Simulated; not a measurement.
# SrAg4Sb2: single point

The task, for SrAg4Sb2: one run (single point).

Program: an electronic-structure code. Level of theory: DFT PBEsol, spin-orbit coupling, plane waves, PAW. These are calculated values, not measurements.

**1. The system as given**

It takes space group R-3m (No. 166, trigonal). Conventional cell: a = 4.740 Å, b = 4.740 Å, c = 25.029 Å, α = 90.00°, β = 90.00°, γ = 120.00°. Sr (site symmetry -3m) has 6 Sb at 3.37 Å and 8 Ag at 3.55 to 3.74 Å as nearest neighbours. Ag (site symmetry 3m) is surrounded by 4 Sb at 2.82 to 3.16 Å and 6 Ag at 2.92 to 3.00 Å. Ag (site symmetry 3m) has 3 Sb at 2.80 Å and 3 Ag at 2.92 Å as nearest neighbours. Sb (site symmetry 3m) is surrounded by 7 Ag at 2.80 to 3.16 Å.

Structure file:

```cif
data_structure
_symmetry_space_group_name_H-M 'P 1'
_symmetry_Int_Tables_number 1
_cell_length_a 8.7804
_cell_length_b 8.7804
_cell_length_c 8.7804
_cell_angle_alpha 31.322
_cell_angle_beta 31.322
_cell_angle_gamma 31.322
_cell_volume 162.36
loop_
_atom_site_label
_atom_site_type_symbol
_atom_site_fract_x
_atom_site_fract_y
_atom_site_fract_z
_atom_site_occupancy
Sr1 Sr 0.00000 0.00000 0.00000 1
Ag1 Ag 0.14193 0.14193 0.14193 1
Ag2 Ag 0.85807 0.85807 0.85807 1
Ag3 Ag 0.43502 0.43502 0.43502 1
Ag4 Ag 0.56498 0.56498 0.56498 1
Sb1 Sb 0.25457 0.25457 0.25457 1
Sb2 Sb 0.74543 0.74543 0.74543 1
```

The structure rests on an entry of the Crystallography Open Database; cell or positions may have been set otherwise for this series.

**2. Single point: SrAg4Sb2**

File input.yaml:

```yaml
crystal:
  lattice:
    - [2.3702, 1.368435608, 8.343]
    - [-2.3702, 1.368435608, 8.343]
    - [0.0, -2.7368712161, 8.343]
  atoms:
    - { symbol: Sr, position: [0.0, 0.0, 0.0] }
    - { symbol: Ag, position: [0.14193, 0.14193, 0.14193] }
    - { symbol: Ag, position: [0.85807, 0.85807, 0.85807] }
    - { symbol: Ag, position: [0.43502, 0.43502, 0.43502] }
    - { symbol: Ag, position: [0.56498, 0.56498, 0.56498] }
    - { symbol: Sb, position: [0.254571, 0.254571, 0.254571] }
    - { symbol: Sb, position: [0.745429, 0.745429, 0.745429] }
scf:
  occupations: { method: gaussian, width: 0.05 }
output:
  eigenstates: { nscf_kmesh: { grid: [10, 10, 10] } }
hamiltonian:
  xc: pbesol
kpoints:
  mp_grid: { grid: [4, 4, 4] }
magnetization:
  noncollinear: true
  spin_orbit: true
```

On the command line:

```console
$ dft run input.yaml --threads 4 --pin off --max-ram 12288MiB --backend cpu --events-out ev --progress --plain --runs-dir out
```

The program printed, cut to the lines that bear on the results:

```text
Warning: RAYON_NUM_THREADS=4 ignored (pool sized by the plan → 4); use --threads N
[...]
Pseudopotentials: kind: paw_fr
Pseudopotential: Sr, paw_fr, valence charge 10, recommended cutoff 420 eV (normal), Sr.paw#standard-fr
Pseudopotential: Ag, paw_fr, valence charge 19, recommended cutoff 420 eV (normal), Ag.paw#standard-fr
Pseudopotential: Sb, paw_fr, valence charge 15, recommended cutoff 420 eV (normal), Sb.paw#standard-fr
Functional definition: PBEsol
[...]
non-collinear run that drives no moment, with spin-orbit: no starting moment large enough to seed its density (crystal.atoms[].spin), no starting occupations that ask for one, no magnetisation constraint and no magnetic field, so the semilocal B_xc is pinned to zero
Crystal: 7 atoms, lattice volume = 162.361 Å³
Basis set: ecut = 420 eV, 3165 PW (Γ), FFT grids on a1−a3, a2−a3, a3
Bands: 140, of which v1, the nominal top of the filled ones, is band 116 counted from 1 (115 counted from 0)
Symmetry: 12 space group operations + 12 with time reversal
Magnetic group: BNS 166.98 (UNI 1328), of the structure as read, at distance tolerance 5.5e-5 Å
k-points: 13 of 64
Projection manifold: j_resolved (fully-relativistic pseudo-atomic orbitals)
[...]
SCF iter   1: F=—  HF=-46420.953881 eV  |F-HF|=—  |Δ(HF+E_count)|=         —  Δρ=9.41e-2  dr2=4.95e1  dr2_m=0.00e0 (ungated)  ethr=3.10e-3  |M|=0.00e0 ∫|m|=0.00e0 μB  |m|>n=0.0e0 m-floor=0.0e0 τ_xc=0.0e0  β_m=0.30  ⟨swp⟩=10.7  Hψ=5096  notcnv=0  defer=70
[...]
spin=Noncollinear: Resta preconditioning applied to the charge; magnetization (m_x, m_y, m_z) channels mix plain (no charge-response kernel on spin).
[...]
SCF iter  10: F=-46413.964442 eV  HF=-46413.964442 eV  |F-HF|=2.05e-8  |Δ(HF+E_count)|=   8.77e-8  Δρ=4.17e-6  dr2=4.72e-8  dr2_m=0.00e0 (ungated)  ethr=8.62e-11  |M|=0.00e0 ∫|m|=0.00e0 μB  |m|>n=0.0e0 m-floor=0.0e0 τ_xc=0.0e0  ⟨swp⟩=10.3  Hψ=4118  notcnv=0
[...]
NSCF: frozen V_eff on 116 k-points
SCF converged after 10 iterations
Magnetization: |M| = 0.0000 μB,  M = (+0.0000, +0.0000, +0.0000) μB
Absolute magnetization: 0.0000 μB (∫|m|)
  site 0: m = (+0.0000, +0.0000, +0.0000) μB, |m| = 0.0000 μB  (R = 1.39 Å)
  site 1: m = (+0.0000, +0.0000, +0.0000) μB, |m| = 0.0000 μB  (R = 1.16 Å)
  site 2: m = (+0.0000, +0.0000, +0.0000) μB, |m| = 0.0000 μB  (R = 1.16 Å)
  site 3: m = (+0.0000, +0.0000, +0.0000) μB, |m| = 0.0000 μB  (R = 1.15 Å)
  site 4: m = (+0.0000, +0.0000, +0.0000) μB, |m| = 0.0000 μB  (R = 1.15 Å)
  site 5: m = (+0.0000, +0.0000, +0.0000) μB, |m| = 0.0000 μB  (R = 1.15 Å)
  site 6: m = (+0.0000, +0.0000, +0.0000) μB, |m| = 0.0000 μB  (R = 1.15 Å)
Free energy (F): -46413.964442 eV
[...]
E sigma→0 (E₀):  -46413.962581 eV
Entropy (-TS):   -0.003723 eV (-0.532 meV/atom)
Fermi energy:    13.010965 eV
[...]
--- Band table (eV; the first three rows and the last of 13) ---
[...]
```

Run time: 4.6 min. Hardware: 4 threads of AMD EPYC 7R43 (Zen 3), shared host; peak memory 3.1 GiB.

**3. Summary of results**

```
step  volume (Å³/atom)  pressure (GPa)  energy (eV)  gap on the mesh (eV)     time
   2             23.19             n/a   -46413.963                  0.00  4.6 min
```

The values hold for the settings typed; their convergence was not tested in this session.
